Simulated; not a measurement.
# GaSi3S2: one candidate of a structure search

The task: take a trial cell of GaSi3S2 to zero force and stress.

Computed with an electronic-structure code (DFT PBE, scalar-relativistic, plane waves, PAW, unless a step's input says otherwise).

### Step 1. The structure to begin with

Symmetry: P4/mmm, No. 123, tetragonal system. Conventional cell: a = 3.370 Å, b = 3.370 Å, c = 11.264 Å, α = 90.00°, β = 90.00°, γ = 90.00°. Ga (site symmetry 4/mmm) has 4 Ga at 3.37 Å and 8 Si at 3.39 Å as nearest neighbours. Around Si (site symmetry 4/mmm) lie 8 S at 2.94 Å and 6 Si at 3.22 to 3.37 Å. Si (site symmetry 4mm) has 4 S at 2.81 Å and 5 Si at 3.22 to 3.37 Å and 4 Ga at 3.39 Å as nearest neighbours. Around S (site symmetry 4mm) lie 8 Si at 2.81 to 2.94 Å.

As a file:

```xyz
6
Lattice="3.3695 0.0000 0.0000 0.0000 3.3695 0.0000 0.0000 0.0000 11.2637" Properties=species:S:1:pos:R:3 pbc="T T T"
Ga    1.6848    1.6848    5.6318
Si    0.0000    0.0000    0.0000
Si    0.0000    0.0000    8.0485
Si    0.0000    0.0000    3.2152
S     1.6848    1.6848    9.5444
S     1.6848    1.6848    1.7193
```

Recipe of the guess: species swapped into a database cell of MgSc3Ru2 (P4/mmm, No. 123), with Ga on the Mg sites, Si on the Sc sites and S on the Ru sites. Lengths come from tabulated atomic sizes and are only a guess.

### Step 2. The guess as it stands, on a coarse mesh

Input file input.yaml:

```yaml
crystal:
  lattice:
    - [3.36952493, 0.0, 0.0]
    - [0.0, 3.36952493, 0.0]
    - [0.0, 0.0, 11.26367331]
  atoms:
    - { symbol: Ga, position: [0.5, 0.5, 0.5] }
    - { symbol: Si, position: [0.0, 0.0, 0.0] }
    - { symbol: Si, position: [0.0, 0.0, 0.71455228] }
    - { symbol: Si, position: [0.0, 0.0, 0.28544772] }
    - { symbol: S, position: [0.5, 0.5, 0.84736025] }
    - { symbol: S, position: [0.5, 0.5, 0.15263975] }
basis:
  ecutwfc: 420
kpoints:
  mp_grid: { grid: [6, 6, 2] }
hamiltonian:
  xc: pbe
scf:
  occupations: { method: gaussian, width: 0.1 }
  lower_state_search: "off"
output:
  forces: true
  stress: true
  eigenvalues: true
```

Launch:

```
$ dft run input.yaml --threads 1 --pin off --max-ram 2560MiB --backend cpu --events-out ev --progress --plain --runs-dir out
```

What it wrote (excerpt; [...] marks lines left out):

```text
Warning: RAYON_NUM_THREADS=1 ignored (pool sized by the plan → 1); use --threads N
[...]
Pseudopotentials: kind: paw
Pseudopotential: Ga, paw, valence charge 13, recommended cutoff 420 eV (normal), Ga.paw
Pseudopotential: Si, paw, valence charge 4, recommended cutoff 420 eV (normal), Si.paw
Pseudopotential: S, paw, valence charge 6, recommended cutoff 420 eV (normal), S.paw
Functional definition: PBE
[...]
Crystal: 6 atoms, lattice volume = 127.884 Å³
Basis set: ecut = 420 eV, 2493 PW (Γ), exchange–correlation on 48×48×160 points (8 copies of the dense FFT grid, shifted against one another)
Bands: 25, of which v1, the nominal top of the filled ones, is band 19 counted from 1 (18 counted from 0)
Symmetry: 16 space group operations
[...]
SCF converged after 7 iterations
Free energy (F): -7490.965262 eV
[...]
E sigma→0 (E₀):  -7490.956418 eV
Entropy (-TS):   -0.017688 eV (-2.948 meV/atom)
Fermi energy:    6.504724 eV
[...]
--- Forces (eV/Å), atoms counted from 1 ---
  atom   1  Ga     0.00000000     0.00000000     0.00000000
  atom   2  Si    -0.00000000     0.00000000     0.00000000
  atom   3  Si     0.00000000     0.00000000     0.60226631
  atom   4  Si     0.00000000     0.00000000    -0.60226631
  atom   5  S      0.00000000     0.00000000    -0.53665487
  atom   6  S      0.00000000     0.00000000     0.53665487
[...]
--- Stress (GPa, compression-positive) ---
       -8.581340       0.000000       0.000000
        0.000000      -8.581340       0.000000
        0.000000       0.000000     -10.356577
  P = ⅓ Tr σ = -9.1731 GPa (-91.731 kbar)
--- Band table (eV; the first three rows and the last of 20) ---
[... band rows left out ...]
[...]
```

Wall time 4.2 s (1 thread of Intel Xeon Platinum 8259CL at 2.50GHz (Skylake/Cascade Lake), shared host); peak memory 0.44 GiB.

From the probe: pressure -9.2 GPa, largest force 0.60 eV/Å, gap on this mesh none (metal). A guess like this is first relaxed loosely on the coarse mesh.

### Step 3. Coarse relaxation

Changes to input.yaml since step 2:

```diff
@@ -25 +25,6 @@
   eigenvalues: true
+relax:
+  adjacent_minimum: "off"
+  f_tol: 0.04
+  max_steps: 70
+  cell: { stress_tol: 0.4 }
```

Launch:

```
$ dft run input.yaml --threads 1 --pin off --max-ram 2560MiB --backend cpu --events-out ev --progress --plain --runs-dir out
```

What it wrote:

```text
Warning: RAYON_NUM_THREADS=1 ignored (pool sized by the plan → 1); use --threads N
Engine: dft, x86_64-unknown-linux-gnu
Pseudopotentials: kind: paw
Pseudopotential: Ga, paw, valence charge 13, recommended cutoff 420 eV (normal), Ga.paw
Pseudopotential: Si, paw, valence charge 4, recommended cutoff 420 eV (normal), Si.paw
Pseudopotential: S, paw, valence charge 6, recommended cutoff 420 eV (normal), S.paw
Functional definition: PBE
  parameter kappa = 0.804
  parameter beta = 0.06672455060314922
  exchange = pbe_x(kappa = kappa, mu = beta*pi^2/3)
  correlation = pbe_c(beta = beta)
Crystal: 6 atoms, lattice volume = 127.884 Å³
Basis set: ecut = 420 eV, 2493 PW (Γ), exchange–correlation on 48×48×160 points (8 copies of the dense FFT grid, shifted against one another)
Bands: 25, of which v1, the nominal top of the filled ones, is band 19 counted from 1 (18 counted from 0)
Symmetry: 16 space group operations
Space group: P4/mmm (ITA 123), of the structure as read, at distance tolerance 5.0e-5 Å
k-points: 20 of 72
Non-local potential: Ga, projectors of the file, l = 0: 2, l = 1: 2, l = 2: 3, l = 3: 1
Non-local potential: Si, projectors of the file, l = 0: 2, l = 1: 2, l = 2: 2
Non-local potential: S, projectors of the file, l = 0: 2, l = 1: 2, l = 2: 2
PAW form: soft (Blöchl's): semilocal exchange-correlation on the pseudo side does not see the compensation charge
PAW one-centre angular grid: Ga, 590 points (default); XC on 64 Gauss nodes
PAW one-centre angular grid: Si, 110 points (default); XC on 64 Gauss nodes
PAW one-centre angular grid: S, 110 points (default); XC on 64 Gauss nodes
Initial density: superposition of atomic densities (neutral atoms: chi_scale 0, normalization atom), corrected by the library's trained network
Initial wavefunctions: pseudopotential atomic-orbital guess
Functional: x = pbe(κ = 0.804, μ = 0.2195149727645171), c = pbe(β = 0.06672455060314922)
SCF iter   1: F=—  HF=-7490.971077 eV  |F-HF|=—  |Δ(HF+E_count)|=         —  Δρ=2.46e-3  dr2=3.97e-2  ethr=1.77e-3  ⟨swp⟩=6.1  Hψ=2311  notcnv=0
preconditioner: auto → Kerker (q_TF=auto, 2.219 Å⁻¹)  [metal: Δε(μ)=0.059 eV  Ē_g=9.875 eV  σ=0.100 eV  W_gap=0.32  n_scr=26 (ndim 8)  ℏωp=20.0 eV  f_vac=0.000  D(μ)=3.22/eV (n_scr^D=18)]
SCF iter   2: F=—  HF=-7490.966547 eV  |F-HF|=—  |Δ(HF+E_count)|=   4.53e-3  Δρ=1.41e-3  dr2=1.90e-2  ethr=1.07e-4  ⟨swp⟩=1.0  Hψ=660  notcnv=0
SCF iter   3: F=—  HF=-7490.965085 eV  |F-HF|=—  |Δ(HF+E_count)|=   1.46e-3  Δρ=3.19e-4  dr2=4.21e-4  ethr=5.14e-5  ⟨swp⟩=1.6  Hψ=498  notcnv=0
SCF iter   4: F=—  HF=-7490.965010 eV  |F-HF|=—  |Δ(HF+E_count)|=   7.58e-5  Δρ=1.77e-4  dr2=7.29e-5  ethr=1.14e-6  ⟨swp⟩=2.2  Hψ=798  notcnv=0
SCF iter   5: F=—  HF=-7490.965261 eV  |F-HF|=—  |Δ(HF+E_count)|=   2.51e-4  Δρ=8.51e-5  dr2=1.46e-5  ethr=1.97e-7  ⟨swp⟩=2.0  Hψ=727  notcnv=0
SCF iter   6: F=—  HF=-7490.965262 eV  |F-HF|=—  |Δ(HF+E_count)|=   6.72e-7  Δρ=2.08e-5  dr2=1.18e-6  ethr=3.95e-8  ⟨swp⟩=2.1  Hψ=809  notcnv=0
SCF iter   7: F=-7490.965262 eV  HF=-7490.965262 eV  |F-HF|=1.03e-8  |Δ(HF+E_count)|=   1.19e-7  Δρ=5.01e-6  dr2=4.84e-8  ethr=2.70e-10  ⟨swp⟩=6.2  Hψ=2388  notcnv=0
SCF 1 converged in 7 iterations: F = -7490.965262 eV  dr2 = 4.84e-8
relax step   1: F+E_penalty+E_count = -7490.96526181 eV  Δ(F+E_penalty+E_count) = +0.000e0 eV  max|allowed force component| = 6.023e-1 eV/Å  Δτ_max = 0.0000 Å  P = -9.173 GPa  Ω = 127.884 Å³  (7 SCF iters, dr2 threshold 1.00e-7 eV, accepted)
Crystal: 6 atoms, lattice volume = 112.180 Å³
Basis set: ecut = 420 eV, 2211 PW (Γ), exchange–correlation on 48×48×160 points (8 copies of the dense FFT grid, shifted against one another)
Initial density: handed on by an earlier stage of this run
Initial wavefunctions: those handed on with the density
SCF iter   1: F=—  HF=-7491.842942 eV  |F-HF|=—  |Δ(HF+E_count)|=         —  Δρ=8.45e-3  dr2=1.18e0  ethr=3.10e-3  ⟨swp⟩=5.8  Hψ=2094  notcnv=0
preconditioner: auto → Kerker (q_TF=auto, 2.268 Å⁻¹)  [metal: Δε(μ)=0.084 eV  Ē_g=10.525 eV  σ=0.100 eV  W_gap=0.40  n_scr=18 (ndim 8)  ℏωp=21.3 eV  f_vac=0.000  D(μ)=5.15/eV (n_scr^D=48)]
SCF iter   2: F=—  HF=-7491.776594 eV  |F-HF|=—  |Δ(HF+E_count)|=   6.63e-2  Δρ=4.18e-3  dr2=3.41e-1  ethr=3.10e-3  ⟨swp⟩=1.0  Hψ=660  notcnv=0  defer=1
SCF iter   3: F=—  HF=-7491.751782 eV  |F-HF|=—  |Δ(HF+E_count)|=   2.48e-2  Δρ=2.18e-3  dr2=1.56e-2  ethr=9.22e-4  ⟨swp⟩=1.8  Hψ=507  notcnv=0  defer=4
SCF iter   4: F=—  HF=-7491.748448 eV  |F-HF|=—  |Δ(HF+E_count)|=   3.33e-3  Δρ=8.45e-4  dr2=1.64e-3  ethr=4.22e-5  ⟨swp⟩=2.0  Hψ=711  notcnv=0  defer=4
SCF iter   5: F=—  HF=-7491.748019 eV  |F-HF|=—  |Δ(HF+E_count)|=   4.30e-4  Δρ=3.10e-4  dr2=1.31e-4  ethr=4.44e-6  ⟨swp⟩=2.1  Hψ=766  notcnv=0  defer=4
SCF iter   6: F=—  HF=-7491.748084 eV  |F-HF|=—  |Δ(HF+E_count)|=   6.55e-5  Δρ=6.18e-5  dr2=4.48e-6  ethr=3.53e-7  ⟨swp⟩=2.1  Hψ=845  notcnv=0  defer=24
SCF iter   7: F=-7491.748085 eV  HF=-7491.748085 eV  |F-HF|=1.80e-8  |Δ(HF+E_count)|=   7.08e-7  Δρ=1.62e-5  dr2=4.26e-7  ethr=1.62e-9  ⟨swp⟩=8.7  Hψ=2482  notcnv=0
SCF 2 converged in 7 iterations: F = -7491.748085 eV  dr2 = 4.26e-7
relax step   2: F+E_penalty+E_count = -7491.74808484 eV  Δ(F+E_penalty+E_count) = -7.828e-1 eV  max|allowed force component| = 5.368e-1 eV/Å  Δτ_max = 0.0559 Å  P = -4.522 GPa  Ω = 112.180 Å³  energy of the carried Pulay correction = +1.491e-3 eV  (7 SCF iters, dr2 threshold 6.00e-7 eV, accepted)
Crystal: 6 atoms, lattice volume = 102.455 Å³
Basis set: ecut = 420 eV, 2009 PW (Γ), exchange–correlation on 48×48×160 points (8 copies of the dense FFT grid, shifted against one another)
iter 1 solved again at ethr=4.68e-4 eV; its pass at ethr=3.10e-3 eV (dr2=1.73e-1 eV) is discarded
SCF iter   1: F=—  HF=-7492.078544 eV  |F-HF|=—  |Δ(HF+E_count)|=         —  Δρ=6.46e-3  dr2=1.73e-1  ethr=4.68e-4  ⟨swp⟩=1.1  Hψ=3228  notcnv=0
preconditioner: auto → Resta (q_TF=auto, 2.302 Å⁻¹)  ε∞=5.2  [insulator: Δε(μ)=0.124 eV  Ē_g=10.877 eV  σ=0.100 eV  W_gap=0.59  n_scr=18 (ndim 8)  ℏωp=22.3 eV  f_vac=0.000  D(μ)=2.34/eV (n_scr^D=10)  ε∞_Penn≈5.2]
SCF iter   2: F=—  HF=-7492.060960 eV  |F-HF|=—  |Δ(HF+E_count)|=   1.76e-2  Δρ=3.36e-3  dr2=1.60e-2  ethr=4.68e-4  ⟨swp⟩=1.4  Hψ=520  notcnv=0
preconditioner: auto → Kerker (q_TF=auto, 2.302 Å⁻¹)  [metal: Δε(μ)=0.070 eV  Ē_g=10.854 eV  σ=0.100 eV  W_gap=0.34  n_scr=18 (ndim 8)  ℏωp=22.3 eV  f_vac=0.000  D(μ)=2.66/eV (n_scr^D=18)]
SCF iter   3: F=—  HF=-7492.058493 eV  |F-HF|=—  |Δ(HF+E_count)|=   2.47e-3  Δρ=1.42e-3  dr2=4.12e-3  ethr=4.32e-5  ⟨swp⟩=2.0  Hψ=687  notcnv=0
SCF iter   4: F=—  HF=-7492.058350 eV  |F-HF|=—  |Δ(HF+E_count)|=   1.43e-4  Δρ=6.81e-4  dr2=4.76e-4  ethr=1.11e-5  ⟨swp⟩=2.4  Hψ=844  notcnv=0
SCF iter   5: F=—  HF=-7492.057922 eV  |F-HF|=—  |Δ(HF+E_count)|=   4.28e-4  Δρ=1.58e-4  dr2=2.60e-5  ethr=1.29e-6  ⟨swp⟩=2.1  Hψ=843  notcnv=0
SCF iter   6: F=—  HF=-7492.057981 eV  |F-HF|=—  |Δ(HF+E_count)|=   5.92e-5  Δρ=3.90e-5  dr2=1.53e-6  ethr=7.03e-8  ⟨swp⟩=2.0  Hψ=863  notcnv=0
SCF iter   7: F=-7492.057981 eV  HF=-7492.057981 eV  |F-HF|=1.98e-8  |Δ(HF+E_count)|=   4.84e-7  Δρ=9.12e-6  dr2=1.24e-7  ethr=1.62e-9  ⟨swp⟩=7.2  Hψ=2535  notcnv=0
SCF 3 converged in 7 iterations: F = -7492.057981 eV  dr2 = 1.24e-7
relax step   3: F+E_penalty+E_count = -7492.05798068 eV  Δ(F+E_penalty+E_count) = -3.099e-1 eV  max|allowed force component| = 3.012e-1 eV/Å  Δτ_max = 0.1417 Å  P = +0.648 GPa  Ω = 102.455 Å³  energy of the carried Pulay correction = +2.517e-3 eV  (7 SCF iters, dr2 threshold 6.00e-7 eV, accepted)
[... from here on, the SCF cycles and remarks between the steps are left out ...]
relax step   4: F+E_penalty+E_count = -7492.14842679 eV  Δ(F+E_penalty+E_count) = -9.045e-2 eV  max|allowed force component| = 2.577e-1 eV/Å  Δτ_max = 0.1949 Å  P = +1.679 GPa  Ω = 101.448 Å³  energy of the carried Pulay correction = +2.628e-3 eV  (7 SCF iters, dr2 threshold 6.00e-7 eV, accepted)
relax step   5: F+E_penalty+E_count = -7492.18742403 eV  Δ(F+E_penalty+E_count) = -3.900e-2 eV  max|allowed force component| = 1.320e-1 eV/Å  Δτ_max = 0.0268 Å  P = +0.140 GPa  Ω = 103.113 Å³  energy of the carried Pulay correction = +2.445e-3 eV  (6 SCF iters, dr2 threshold 6.00e-7 eV, accepted)
relax step   6: F+E_penalty+E_count = -7492.18332072 eV  Δ(F+E_penalty+E_count) = +4.103e-3 eV  max|allowed force component| = 1.939e-1 eV/Å  Δτ_max = 0.0837 Å  P = -0.742 GPa  Ω = 104.126 Å³  energy of the carried Pulay correction = +2.335e-3 eV  (7 SCF iters, dr2 threshold 6.00e-7 eV, rejected (line search))
relax step   7: F+E_penalty+E_count = -7492.21533504 eV  Δ(F+E_penalty+E_count) = -2.791e-2 eV  max|allowed force component| = 9.230e-2 eV/Å  Δτ_max = 0.0503 Å  P = -0.301 GPa  Ω = 103.648 Å³  energy of the carried Pulay correction = +2.387e-3 eV  (8 SCF iters, accepted)
relax step   8: F+E_penalty+E_count = -7492.19240750 eV  Δ(F+E_penalty+E_count) = +2.293e-2 eV  max|allowed force component| = 2.083e-1 eV/Å  Δτ_max = 0.0501 Å  P = +0.052 GPa  Ω = 103.475 Å³  energy of the carried Pulay correction = +2.405e-3 eV  (6 SCF iters, dr2 threshold 6.00e-7 eV, rejected (line search))
relax step   9: F+E_penalty+E_count = -7492.21501345 eV  Δ(F+E_penalty+E_count) = +3.216e-4 eV  max|allowed force component| = 2.720e-2 eV/Å  Δτ_max = 0.0349 Å  P = -0.252 GPa  Ω = 103.881 Å³  energy of the carried Pulay correction = +2.361e-3 eV  (8 SCF iters, rejected (line search))
relax step  10: F+E_penalty+E_count = -7492.21967832 eV  Δ(F+E_penalty+E_count) = -4.343e-3 eV  max|allowed force component| = 1.844e-2 eV/Å  Δτ_max = 0.0195 Å  P = -0.070 GPa  Ω = 103.438 Å³  energy of the carried Pulay correction = +2.409e-3 eV  (8 SCF iters, accepted)
Basis set: ecut = 420 eV, 2063 PW (Γ), exchange–correlation on 48×48×128 points (8 copies of the dense FFT grid, shifted against one another)
Initial wavefunctions: pseudopotential atomic-orbital guess (no wavefunctions were taken with the density)
iter 1 solved again at ethr=3.50e-7 eV; its pass at ethr=3.10e-3 eV (dr2=1.30e-4 eV) is discarded
SCF iter   1: F=—  HF=-7492.217962 eV  |F-HF|=—  |Δ(HF+E_count)|=         —  Δρ=1.18e-4  dr2=4.44e-6  ethr=3.50e-7  ⟨swp⟩=2.9  Hψ=3610  notcnv=0
preconditioner: auto → Kerker (q_TF=auto, 2.299 Å⁻¹)  [metal: Δε(μ)=0.092 eV  Ē_g=10.762 eV  σ=0.100 eV  W_gap=0.47  n_scr=18 (ndim 8)  ℏωp=22.2 eV  f_vac=0.000  D(μ)=2.55/eV (n_scr^D=18)]
SCF iter   2: F=—  HF=-7492.218111 eV  |F-HF|=—  |Δ(HF+E_count)|=   1.49e-4  Δρ=1.10e-4  dr2=5.78e-6  ethr=1.20e-8  ⟨swp⟩=2.1  Hψ=753  notcnv=0
SCF iter   3: F=—  HF=-7492.218109 eV  |F-HF|=—  |Δ(HF+E_count)|=   2.49e-6  Δρ=2.33e-5  dr2=2.37e-7  ethr=1.20e-8  ⟨swp⟩=2.0  Hψ=809  notcnv=0
SCF iter   4: F=—  HF=-7492.218119 eV  |F-HF|=—  |Δ(HF+E_count)|=   1.08e-5  Δρ=4.16e-6  dr2=2.48e-8  ethr=6.40e-10  ⟨swp⟩=2.0  Hψ=843  notcnv=0
SCF iter   5: F=-7492.218120 eV  HF=-7492.218120 eV  |F-HF|=8.24e-10  |Δ(HF+E_count)|=   3.72e-8  Δρ=9.54e-7  dr2=1.25e-9  ethr=1.04e-11  ⟨swp⟩=3.0  Hψ=2005  notcnv=0
SCF 11 converged in 5 iterations: F = -7492.218120 eV  dr2 = 1.25e-9
relax step  11: F+E_penalty+E_count = -7492.21811952 eV  Δ(F+E_penalty+E_count) = +1.559e-3 eV  max|allowed force component| = 1.842e-2 eV/Å  Δτ_max = 0.0000 Å  P = -0.077 GPa  Ω = 103.438 Å³  stress off target by 1.11e-1 GPa  SCF on the basis re-selected at this cell (its energy is not comparable with the rows above)  (5 SCF iters)
basis re-selected at this cell: Δ(F+E_penalty+E_count) = +1.559e-3 eV, ΔP = -0.007 GPa vs the last step (what re-selecting the basis moved, of the pressure what is left beyond the Pulay correction that the steps carried, after the strain that the cell walked since its last selection, with what the two solves' SCF thresholds leave and, on support functions, any second-order correction that the steps lacked; it is no measure of the basis error at this ecutwfc). The dense FFT grid was sized anew with the basis: this SCF ran on 24×24×64 points, the steps before it on 24×24×80, so part of this shift can come from that change (see relax.cell in the input reference). This SCF's stress stands 1.11e-1 GPa from its target on what of the cell is left free (relax.cell.stress_tol is 4.00e-1 GPa) and its largest allowed force component is 1.84e-2 eV/Å (relax.f_tol is 4.00e-2 eV/Å): within both
SCF converged after 5 iterations
Free energy (F): -7492.218120 eV
Harris-Foulkes:  -7492.218120 eV  (|F-HF|=8.24e-10)
Internal energy: -7492.205388 eV  (E = F + TS)
E sigma→0 (E₀):  -7492.211754 eV
Entropy (-TS):   -0.012732 eV (-2.122 meV/atom)
Fermi energy:    9.016386 eV
--- Per-component energies (eV) ---
  E_band       = 20.616640
  E_kinetic    = 442.608876
  E_local      = -2464.764265  (includes V_loc(G=0)·N_el)
  E_nonlocal   = 557.154119
  E_hartree    = 1138.411898
  E_xc         = -428.926348
  E_vxc        = -372.671938  (∫ρ·V_xc dr)
  E_paw        = -4720.300613  (= ΣΔE_a)
  E_vpaw       = -418.535625  (= ΣTr[D̂ρ^β])
  E_aug_tail   = -0.000081  (compensation charges beyond the density's cutoff)
  E_ewald      = -2016.388974
  E_smearing   = -0.012732  (= −TS)
  E_closure    = -0.000000  (closes the sum)
  Σ components = -7492.218120   (vs F -7492.218120, Δ=0.00e0)
--- Forces (eV/Å), atoms counted from 1 ---
  atom   1  Ga     0.00000000     0.00000000     0.00000000
  atom   2  Si     0.00000000     0.00000000     0.00000000
  atom   3  Si     0.00000000     0.00000000     0.01842287
  atom   4  Si     0.00000000     0.00000000    -0.01842287
  atom   5  S      0.00000000     0.00000000    -0.01269542
  atom   6  S      0.00000000     0.00000000     0.01269542
  max |Σ_I F_I| component: 3.47e-18 eV/Å
--- Stress (GPa, compression-positive) ---
       -0.060005       0.000000       0.000000
        0.000000      -0.060005       0.000000
        0.000000       0.000000      -0.110903
  P = ⅓ Tr σ = -0.0770 GPa (-0.770 kbar)
--- Band table (eV; the first three rows and the last of 20) ---
  k-point 0: bands = ["-6.9202", "-6.4124", "-5.8508", "-5.8160", "-5.7787", "-5.7787", "-5.7369", "-1.0961", "1.6634", "1.6678", "4.9311", "5.3240", "5.3240", "5.7097", "5.7097", "5.9877", "8.4973", "9.5066", "10.9065", "11.3850", "11.3850", "11.5217", "12.2911", "13.0922", "13.6855"]
  k-point 1: bands = ["-6.8819", "-6.4795", "-5.8508", "-5.7969", "-5.7787", "-5.7787", "-5.7369", "-0.4151", "-0.1935", "3.3533", "4.8033", "5.3458", "5.3458", "5.6805", "5.6805", "5.9864", "7.4736", "9.6541", "10.8510", "11.5845", "11.8224", "11.8224", "12.1631", "12.3966", "12.3966"]
  k-point 2: bands = ["-6.6355", "-6.1416", "-5.8365", "-5.7978", "-5.7870", "-5.7774", "-5.7454", "-0.7329", "1.3973", "1.7149", "3.1454", "3.4375", "5.5868", "5.9567", "6.7606", "7.6836", "7.6848", "8.7172", "10.4838", "11.2526", "11.7101", "11.8034", "12.0914", "13.2030", "13.2703"]
  k-point 19: bands = ["-5.8273", "-5.8202", "-5.8202", "-5.7898", "-5.6963", "-4.0868", "-3.8052", "1.4439", "1.6524", "1.6524", "2.0920", "2.0920", "2.4317", "4.6803", "4.9608", "5.1274", "7.2183", "7.2557", "7.2557", "7.6070", "7.6070", "8.0025", "11.2009", "12.3277", "12.4547"]
--- Relaxed structure (10 steps of the walk, 7 accepted, 1 SCFs on fresh bases) ---
  F+E_penalty+E_count = -7492.21811952 eV   max|allowed force component| = 1.842e-2 eV/Å   (the final SCF, on the basis selected at the relaxed cell)
  cell:  # Å, volume = 103.4376 Å³
    - [3.2979500534355437, -3.6065729939348816e-33, 0.0]
    - [-3.6065729939348816e-33, 3.2979500534355433, 0.0]
    - [0.0, 0.0, 9.510209627084718]
  atoms:
    - { symbol: Ga, position: [0.5, 0.49999999999999994, 0.49999999999999994] }
    - { symbol: Si, position: [7.940996618866818e-35, -1.1851956059555211e-35, -3.0481236316480403e-19] }
    - { symbol: Si, position: [3.040203485292499e-35, -1.1349596854519121e-36, 0.7159060245202176] }
    - { symbol: Si, position: [-1.2465950643488218e-35, 7.795870626300837e-36, 0.28409397547978216] }
    - { symbol: S, position: [0.5, 0.49999999999999994, 0.8213241296691997] }
    - { symbol: S, position: [0.5, 0.49999999999999994, 0.17867587033080007] }
```

It took 59 s on 1 thread of Intel Xeon Platinum 8259CL at 2.50GHz (Skylake/Cascade Lake), shared host; peak memory 0.47 GiB.

Relaxation path:

```
step  energy from step 1 (eV/cell)  largest force component (eV/Å)  pressure (GPa)  volume (Å³)
   1                        0.0000                          0.6023           -9.17       127.88
   2                       -0.7828                          0.5368           -4.52       112.18
   3                       -1.0927                          0.3012            0.65       102.45
   4                       -1.1832                          0.2577            1.68       101.45
   5                       -1.2222                          0.1320            0.14       103.11
   6                       -1.2181                          0.1939           -0.74       104.13
   7                       -1.2501                          0.0923           -0.30       103.65
   8                       -1.2271                          0.2083            0.05       103.48
   9                       -1.2498                          0.0272           -0.25       103.88
  10                       -1.2544                          0.0184           -0.07       103.44
  11                       -1.2529                          0.0184           -0.08       103.44
```

Step 1 is the start. Step 11 repeats the geometry before it on a plane-wave basis chosen anew for that cell, so its energy need not be comparable with the rows above. Steps 6, 8, 9 were tried and not accepted.

|  | before | after | change |
| --- | --- | --- | --- |
| a (Å) | 3.370 | 3.298 | -2.1 % |
| b (Å) | 3.370 | 3.298 | -2.1 % |
| c (Å) | 11.264 | 9.510 | -15.6 % |
| volume (Å³/atom) | 21.31 | 17.24 | -19.1 % |
| shortest distance (Å) | 2.813 | 2.538 | -9.8 % |
| space group (0.01 Å) | P4/mmm | P4/mmm | same |

Forces and stress were held to the start's 16 operations: a distortion of lower symmetry was not tested.

(Continued in part 2 of 2.)
